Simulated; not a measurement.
Molecular dynamics of ZrO2

The input (input.yaml):

```yaml
accuracy: low
crystal:
  lattice:
    - [5.065, 0.0, 0.0]
    - [0.0, 5.065, 0.0]
    - [0.0, 0.0, 5.065]
  atoms:
    - { symbol: Zr, position: [-0.0097863, 0.02884564, 0.00436394] }
    - { symbol: O, position: [0.26068389, 0.27567882, 0.2464072] }
    - { symbol: O, position: [0.73081547, 0.70979319, 0.70396536] }
    - { symbol: Zr, position: [0.51135676, 0.51776644, -0.00822543] }
    - { symbol: O, position: [0.73228831, 0.80798639, 0.22603722] }
    - { symbol: O, position: [0.33418189, 0.2727396, 0.72821651] }
    - { symbol: Zr, position: [0.47229899, -0.03342913, 0.50936927] }
    - { symbol: O, position: [0.78695153, 0.22662594, 0.71496033] }
    - { symbol: O, position: [0.23460048, 0.73916417, 0.29352518] }
    - { symbol: Zr, position: [0.01351126, 0.4662544, 0.51555123] }
    - { symbol: O, position: [0.22774778, 0.75164823, 0.75848892] }
    - { symbol: O, position: [0.76468241, 0.33360636, 0.20832647] }
basis:
  ecutwfc: 420.0
kpoints:
  mp_grid: { grid: [2, 2, 2] }
hamiltonian:
  xc: pbe
  dispersion: d3bj
  pseudopotentials: { kind: paw, paw: { folder: soft_1 } }
scf:
  occupations: { method: fermi_dirac, width: 0.17 }
  lower_state_search: "off"
md:
  timestep: 1
  n_steps: 300
  ensemble: nvt_nose_hoover
  temperature: 1200.0
  initial_velocities: maxwell_boltzmann
  seed: 670756
  nose_hoover: { tau: 50.0, chain_length: 1 }
```

Command:

```bash
$ dft run input.yaml --threads 1 --pin off --max-ram 3072MiB --backend cpu --events-out ev --progress --plain --runs-dir out
```

It goes on from the last frame of an earlier run, with new velocities.

Output, in part (step lines):

```
md step     0: t =     0.00 fs  T =  1200.0 K  F+E_penalty+E_count = -21296.50147122 eV  E_kin = 1.706232 eV  conserved = -21294.79523923 eV  (12 SCF iters)
md step     1: t =     1.00 fs  T =  1222.5 K  F+E_penalty+E_count = -21296.53371168 eV  E_kin = 1.738243 eV  conserved = -21294.79546495 eV  (7 SCF iters)
md step     2: t =     2.00 fs  T =  1248.3 K  F+E_penalty+E_count = -21296.57067699 eV  E_kin = 1.774938 eV  conserved = -21294.79570559 eV  (7 SCF iters)
md step     3: t =     3.00 fs  T =  1274.5 K  F+E_penalty+E_count = -21296.60828582 eV  E_kin = 1.812211 eV  conserved = -21294.79595259 eV  (7 SCF iters)
md step     4: t =     4.00 fs  T =  1298.2 K  F+E_penalty+E_count = -21296.64238583 eV  E_kin = 1.845886 eV  conserved = -21294.79619601 eV  (7 SCF iters)
md step     5: t =     5.00 fs  T =  1316.5 K  F+E_penalty+E_count = -21296.66892560 eV  E_kin = 1.871893 eV  conserved = -21294.79642434 eV  (4 SCF iters)
md step     6: t =     6.00 fs  T =  1326.8 K  F+E_penalty+E_count = -21296.68415091 eV  E_kin = 1.886466 eV  conserved = -21294.79662384 eV  (4 SCF iters)
md step     7: t =     7.00 fs  T =  1326.7 K  F+E_penalty+E_count = -21296.68482714 eV  E_kin = 1.886375 eV  conserved = -21294.79677884 eV  (3 SCF iters)
[... lines left out ...]
md step   298: t =   298.00 fs  T =  1155.7 K  F+E_penalty+E_count = -21296.80200165 eV  E_kin = 1.643258 eV  conserved = -21294.79561871 eV  (3 SCF iters)
md step   299: t =   299.00 fs  T =  1159.5 K  F+E_penalty+E_count = -21296.79817684 eV  E_kin = 1.648653 eV  conserved = -21294.79562791 eV  (3 SCF iters)
md step   300: t =   300.00 fs  T =  1167.1 K  F+E_penalty+E_count = -21296.79960544 eV  E_kin = 1.659401 eV  conserved = -21294.79562785 eV  (7 SCF iters)
```

The steps, from the saved trajectory:

```tsv
time (fs)	T (K)	potential energy less start (eV)	conserved less start (meV/atom)
0	1200	0.000	0.00
10	1251	-0.078	-0.13
20	683	0.730	0.10
30	1301	-0.116	-0.11
40	1503	-0.356	-0.03
50	1477	-0.314	-0.05
60	1309	-0.105	-0.06
70	1077	0.190	0.00
80	1469	-0.395	0.02
90	2069	-1.354	-0.25
100	1053	-0.091	0.09
110	1119	-0.305	-0.16
120	792	0.057	0.00
130	1055	-0.378	-0.11
140	1270	-0.753	-0.11
150	1219	-0.753	-0.07
160	1345	-1.017	-0.13
170	1197	-0.901	-0.07
180	1120	-0.882	-0.15
190	884	-0.611	-0.02
200	1110	-0.976	-0.20
210	673	-0.378	-0.04
220	752	-0.478	-0.09
230	1102	-0.921	-0.16
240	1025	-0.731	-0.04
250	1317	-1.052	-0.16
260	1054	-0.576	-0.07
270	963	-0.363	-0.03
280	1485	-0.973	-0.15
290	1285	-0.559	-0.04
300	1167	-0.298	-0.03
```

All steps were run. The conserved energy stayed within 0.25 meV per atom of its start (net change -0.032 meV per atom), so the integration is sound. A run of 0.3 ps of so small a system gives no equilibrium averages. Limits of this set-up: coarse k mesh, low accuracy level.

Mean squared displacements from the first frame to the last, about the centre of mass: Zr 0.10 Å², O 0.22 Å².

Last frame:

```xyz
12
Lattice="5.0650 0.0000 0.0000 0.0000 5.0650 0.0000 0.0000 0.0000 5.0650" Properties=species:S:1:pos:R:3
Zr 0.019 -0.146 0.008
O 0.760 1.462 0.953
O 3.876 3.719 3.882
Zr 2.339 2.494 -0.038
O 4.138 4.029 1.395
O 1.604 1.343 3.481
Zr 2.719 -0.067 2.637
O 3.953 1.147 3.975
O 1.597 4.016 1.080
Zr -0.109 2.599 2.534
O 1.387 3.979 3.675
O 3.493 1.615 1.392
```

Run time: 10 min on 1 thread of Arm Neoverse V2, with other jobs on the host, peak memory 0.46 GiB.
